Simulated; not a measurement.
**HgPt: response to strain**

HgPt is deformed so: equal xx and yy strain of +2 %. What stress and forces result, by LAPW, PAW and all-electron datasets made for the crystal?

Method: DFT LDA, scalar-relativistic.

**1. Starting point**

It takes space group P4/mmm (No. 123, tetragonal). The conventional cell has a = 2.971 Å, b = 2.971 Å, c = 3.825 Å, α = 90.00°, β = 90.00°, γ = 90.00°. Around Hg (site symmetry 4/mmm) lie 8 Pt at 2.84 Å and 4 Hg at 2.97 Å. Pt (site symmetry 4/mmm) has 8 Hg at 2.84 Å and 4 Pt at 2.97 Å as nearest neighbours.

As a file:

```xyz
2
Lattice="2.9710 0.0000 0.0000 0.0000 2.9710 0.0000 0.0000 0.0000 3.8250" Properties=species:S:1:pos:R:3 pbc="T T T"
Hg    0.0000    0.0000    0.0000
Pt    1.4855    1.4855    1.9125
```

Atoms are numbered in the order of the input: Hg1, Pt2.

**2. After the deformation**

Space group P4/mmm before, P4/mmm after.

**3. Full-potential LAPW**

Contents of input.yaml:

```yaml
crystal:
  lattice:
    - [3.03042, 0.0, 0.0]
    - [0.0, 3.03042, 0.0]
    - [0.0, 0.0, 3.825]
  atoms:
    - { symbol: Hg, position: [0.0, 0.0, 0.0] }
    - { symbol: Pt, position: [0.5, 0.5, 0.5] }
kpoints:
  mp_grid: { grid: [12, 12, 10] }
  band_path:
    path:
      - [0.0, 0.0, 0.0]
      - [0.0, 0.5, 0.0]
      - [0.5, 0.5, 0.0]
      - [0.0, 0.0, 0.0]
      - [0.0, 0.0, 0.5]
      - [0.0, 0.5, 0.5]
      - [0.5, 0.5, 0.5]
      - [0.0, 0.0, 0.5]
      - [0.0, 0.5, 0.0]
    npoints: 5
scf:
  occupations: { method: fermi_dirac, width: 0.03 }
hamiltonian:
  xc: lda
  pseudopotentials: { kind: all_electron, lapw: { basis_error: 0.0005 } }
output:
  forces: true
  stress: true
  eigenvalues: true
```

Started as:

```
$ dft run input.yaml --threads 1 --pin off --max-ram 3072MiB --backend cpu --events-out ev --progress --plain --runs-dir out
```

Standard output, shortened:

```text
LAPW: plane waves up to 8.396 Å⁻¹, error target 5.0e-4 eV per atom; small_component_spin mean_spin; Pt in spheres of 1.433 Å, 42 of its electrons in bands, Dirac shells []; Hg in spheres of 1.439 Å, 44 of its electrons in bands, Dirac shells []
[...]
Pseudopotentials: kind: all_electron
Pseudopotential: Hg, LAPW, valence charge 44, Koelling and Harmon's equation, gaussian nucleus
Pseudopotential: Pt, LAPW, valence charge 42, Koelling and Harmon's equation, gaussian nucleus
Functional definition: SPW92
[...]
Crystal: 2 atoms, lattice volume = 35.127 Å³
Basis set: ecut = 268.57419028943895 eV, 347 PW (Γ), exchange–correlation at level 2
Bands: 52, of which v1, the nominal top of the filled ones, is band 43 counted from 1 (42 counted from 0)
Symmetry: 16 space group operations
Space group: P4/mmm (ITA 123), of the structure as read, at distance tolerance 3.3e-5 Å
k-points: 168 of 1440
[...]
SCF iter   1: F=—  HF=-1034218.909398 eV  |F-HF|=—  |Δ(HF+E_count)|=         —  Δρ=2.39e-2  dr2=2.76e-1  ethr=3.21e-4  ⟨swp⟩=2.9  Hψ=52523  notcnv=0
[...]
the basis was enlarged: its passes take 166.9 KiB over the memory plan, 1 of 1 planned eigensolver slots
[...]
SCF iter  11: F=-1034218.544513 eV  HF=-1034218.544513 eV  |F-HF|=6.27e-8  |Δ(HF+E_count)|=   2.79e-8  Δρ=1.10e-5  dr2=5.18e-8  ethr=7.25e-10  ⟨swp⟩=2.0  Hψ=25211  notcnv=0
[...]
NSCF: frozen V_eff on 41 k-points
SCF converged after 11 iterations
Free energy (F): -1034218.544513 eV
[...]
E sigma→0 (E₀):  -1034218.543834 eV
Entropy (-TS):   -0.001357 eV (-0.678 meV/atom)
Fermi energy:    24.394078 eV
[...]
--- Forces (eV/Å), atoms counted from 1 ---
  atom   1  Hg    -0.00000000     0.00000000     0.00000000
  atom   2  Pt    -0.00000000     0.00000000     0.00000000
[...]
--- Stress (GPa, compression-positive) ---
       -8.646260       0.000000       0.000000
        0.000000      -8.646260       0.000000
        0.000000       0.000000      -7.332477
  P = ⅓ Tr σ = -8.2083 GPa (-82.083 kbar)
--- Band table (eV; the first three rows and the last of 168) ---
[...]
```

Wall time 1.7 min (1 thread of Intel Xeon Platinum 8488C (Sapphire Rapids), shared host); peak memory 0.92 GiB.

Result: pressure -8.21 GPa; no gap.

**4. PAW with frozen cores**

Contents of input.yaml:

```yaml
crystal:
  lattice:
    - [3.03042, 0.0, 0.0]
    - [0.0, 3.03042, 0.0]
    - [0.0, 0.0, 3.825]
  atoms:
    - { symbol: Hg, position: [0.0, 0.0, 0.0] }
    - { symbol: Pt, position: [0.5, 0.5, 0.5] }
kpoints:
  mp_grid: { grid: [12, 12, 10] }
scf:
  occupations: { method: fermi_dirac, width: 0.03 }
hamiltonian:
  xc: lda
  pseudopotentials: { kind: paw }
output:
  forces: true
  stress: true
  eigenvalues: true
  efg: { contact_densities: true }
  write_density: true
  write_potential: true
  elf: true
  volumetric_format: npy
```

Started as:

```
$ dft run input.yaml --threads 1 --pin off --max-ram 3072MiB --backend cpu --events-out ev --progress --plain --runs-dir out
```

Standard output, shortened:

```text
Pt, Hg: output.efg is read without spin–orbit coupling, which moves field gradients at and beside such atoms by some per cent and up to a factor of two; PAW files take it under magnetization.noncollinear and magnetization.spin_orbit
[...]
Pseudopotentials: kind: paw
Pseudopotential: Hg, paw, valence charge 20, recommended cutoff 420 eV (normal)
Pseudopotential: Pt, paw, valence charge 18, recommended cutoff 420 eV (normal)
[... 1 set-up line as earlier in the session ...]
[...]
Crystal: 2 atoms, lattice volume = 35.127 Å³
Basis set: ecut = 420 eV, 669 PW (Γ)
Bands: 23, of which v1, the nominal top of the filled ones, is band 19 counted from 1 (18 counted from 0)
[... 2 set-up lines as earlier in the session ...]
k-points: 168 of 1440
[...]
Free energy (F): -25767.469639 eV
[...]
E sigma→0 (E₀):  -25767.468962 eV
Entropy (-TS):   -0.001354 eV (-0.677 meV/atom)
Fermi energy:    19.934398 eV
[...]
--- Forces (eV/Å), atoms counted from 1 ---
  atom   1  Hg    -0.00000000    -0.00000000     0.00000000
  atom   2  Pt     0.00000000    -0.00000000     0.00000000
[...]
--- Stress (GPa, compression-positive) ---
       -8.652245       0.000000       0.000000
        0.000000      -8.652245       0.000000
        0.000000       0.000000      -7.358204
  P = ⅓ Tr σ = -8.2209 GPa (-82.209 kbar)
--- PAW observables at the nuclei: V_zz in 10²¹ V/m², potentials from the cell's mean, atoms counted from 1 ---
  atom   1  Hg V_zz =    -9.895755   η = 0.0000   by run symmetry: allowed
            electrostatic potential = -16802.376577 V   contact ρ = 14075292.890213 e/Å³
  atom   2  Pt V_zz =    +7.761908   η = 0.0000   by run symmetry: allowed
            electrostatic potential = -16125.676019 V   contact ρ = 12038416.147463 e/Å³
--- Band table (eV; the first three rows and the last of 168) ---
[... band rows left out ...]
[...]
```

It took 10 s on 1 thread of Intel Xeon Platinum 8488C (Sapphire Rapids), shared host; peak memory 0.51 GiB.

In short: pressure -8.22 GPa; no gap; Vzz Hg1 -9.90 (η = 0.00), Pt2 7.76 (η = 0.00) (10²¹ V/m²).

Density in a lattice plane of the grid's cell (edges 3.03 and 3.83 Å, at 0.000 of the third edge), which holds Hg.

Values in e/Å³, 12 rows by 10 columns:
```
12.52  9.36  4.19  1.04  0.32  0.20  0.32  1.04  4.19  9.36
 5.24  3.86  1.64  0.53  0.24  0.18  0.24  0.53  1.64  3.86
 0.96  0.75  0.46  0.27  0.20  0.18  0.20  0.27  0.46  0.75
 0.28  0.26  0.22  0.20  0.20  0.20  0.20  0.20  0.22  0.26
 0.13  0.14  0.16  0.18  0.22  0.24  0.22  0.18  0.16  0.14
 0.11  0.12  0.14  0.19  0.23  0.25  0.23  0.19  0.14  0.12
 0.13  0.14  0.16  0.18  0.22  0.24  0.22  0.18  0.16  0.14
 0.28  0.26  0.22  0.20  0.20  0.20  0.20  0.20  0.22  0.26
 0.96  0.75  0.46  0.27  0.20  0.18  0.20  0.27  0.46  0.75
 5.24  3.86  1.64  0.53  0.24  0.18  0.24  0.53  1.64  3.86
12.52  9.36  4.19  1.04  0.32  0.20  0.32  1.04  4.19  9.36
17.39 12.87  5.84  1.42  0.37  0.21  0.37  1.42  5.84 12.87
```
Columns run along the first of these edges and rows up along the second, over one cell in 10 and 12 even steps from the bottom left corner. Atoms in the plane (fractional): Hg at (0.00, 0.00).

ELF in the same plane.

Ten even steps from ' ' (0.11) to '@' (0.78):
```
%%%%##**++++--::..      ..::--++++**##%%
##****++++==--::....  ....::--==++++****
****++++==--::......  ......::--==++++**
++++====--::..................::--====++
------::::......................::::----
::::..................................::
........................................
        ............::............      
          ......::::::::::......        
          ......::::::::::......        
          ......::::::::::......        
        ............::............      
........................................
::::..................................::
------::::......................::::----
++++====--::..................::--====++
****++++==--::......  ......::--==++++**
##****++++==--::....  ....::--==++++****
%%%%##**++++--::..      ..::--++++**##%%
@@@@##**++++==::..      ..::==++++**##@@
```
Columns run along the first of these edges and rows up along the second, over one cell in 20 and 20 even steps from the bottom left corner. Atoms in the plane (fractional): Hg at (0.00, 0.00).

Both are smooth fields of the valence electrons: close to the nuclei they are not physical.

**5. Datasets made for this crystal**

input.yaml: that of step 4 with these lines changed.

```diff
@@ -14,3 +14,3 @@
   xc: lda
-  pseudopotentials: { kind: paw }
+  pseudopotentials: { kind: all_electron, datasets: crystal }
 output:
@@ -20,5 +20 @@
   efg: { contact_densities: true }
-  write_density: true
-  write_potential: true
-  elf: true
-  volumetric_format: npy
```

Started as:

```
$ dft run input.yaml --threads 1 --pin off --max-ram 3072MiB --backend cpu --events-out ev --progress --plain --runs-dir out
```

Standard output, shortened:

```text
[...]
Pt, Hg: output.efg is read without spin–orbit coupling, which moves field gradients at and beside such atoms by some per cent and up to a factor of two; PAW files take it under magnetization.noncollinear and magnetization.spin_orbit
[...]
[... 1 set-up line as earlier in the session ...]
Pseudopotential: Hg, paw, valence charge 20, recommended cutoff 260 eV (normal), Koelling and Harmon's equation, gaussian nucleus
Pseudopotential: Pt, paw, valence charge 18, recommended cutoff 260 eV (normal), Koelling and Harmon's equation, gaussian nucleus
[... 1 set-up line as earlier in the session ...]
[...]
Crystal: 2 atoms, lattice volume = 35.127 Å³
Basis set: ecut = 260 eV, 343 PW (Γ)
Bands: 15, of which v1, the nominal top of the filled ones, is band 11 counted from 1 (10 counted from 0)
[... 2 set-up lines as earlier in the session ...]
[...]
  atom   1  Hg    -0.00000000     0.00000000     0.00000000
  atom   2  Pt     0.00000000     0.00000000     0.00000000
[...]
--- Stress (GPa, compression-positive) ---
       -8.645112       0.000000       0.000000
        0.000000      -8.645112       0.000000
        0.000000       0.000000      -7.330955
  P = ⅓ Tr σ = -8.2071 GPa (-82.071 kbar)
  It holds what live shells' own plane waves past their cutoff add
--- PAW observables at the nuclei: V_zz in 10²¹ V/m², potentials from the cell's mean, atoms counted from 1 ---
  atom   1  Hg V_zz =    -9.888772   η = -0.0000   by run symmetry: allowed
            electrostatic potential = -16795.577165 V   contact ρ = 14066060.768670 e/Å³
  atom   2  Pt V_zz =    +7.950444   η = 0.0000   by run symmetry: allowed
            electrostatic potential = -16119.220991 V   contact ρ = 12031059.408724 e/Å³
--- Band table (eV; the first three rows and the last of 168) ---
  k-point 0: bands = ["14.0874", "15.9157", "16.0916", "17.4611", "17.4611", "18.0343", "20.7066", "21.5358", "23.2144", "23.2144", "23.4477", "26.2231", "30.9684"]
[...]
```

Run time: 20 s. Hardware: 1 thread of Intel Xeon Platinum 8488C (Sapphire Rapids), shared host; peak memory 0.74 GiB.

Result: pressure -8.21 GPa; no gap; Vzz Hg1 -9.89 (η = 0.00), Pt2 7.95 (η = 0.00) (10²¹ V/m²).

**6. Side by side**

Stress (GPa, compression positive):

```csv
method,xx,yy,zz,yz,xz,xy
LAPW,-8.65,-8.65,-7.33,0.00,0.00,0.00
PAW,-8.65,-8.65,-7.36,0.00,0.00,0.00
crystal datasets,-8.65,-8.65,-7.33,0.00,0.00,0.00
```

| method | pressure (GPa) | Vzz Hg1 (10²¹ V/m²) | Vzz Pt2 (10²¹ V/m²) | SCF cycles, all passes |
| --- | --- | --- | --- | --- |
| LAPW | -8.21 | – | – | 11 |
| PAW | -8.22 | -9.90 | 7.76 | 7 |
| crystal datasets | -8.21 | -9.89 | 7.95 | 9 |

**7. Results**

| quantity | value |
| --- | --- |
| pressure | LAPW -8.21, PAW -8.22, crystal datasets -8.21 GPa |
| largest shear or deviatoric stress (LAPW) | 0.88 GPa |

What this shows: The largest part of the stress beyond the pressure is 0.88 GPa in size, in the zz component; the atoms are carried along and not relaxed. No run of the undeformed cell stands beside it, so the pressure holds what the given cell had before the change. PAW: stress within 0.03 GPa of LAPW. Crystal datasets: stress within 0.01 GPa of LAPW. Spin-orbit coupling is left out, though the cell holds Hg; in elements this heavy it can shift bands and gaps by tenths of an eV.
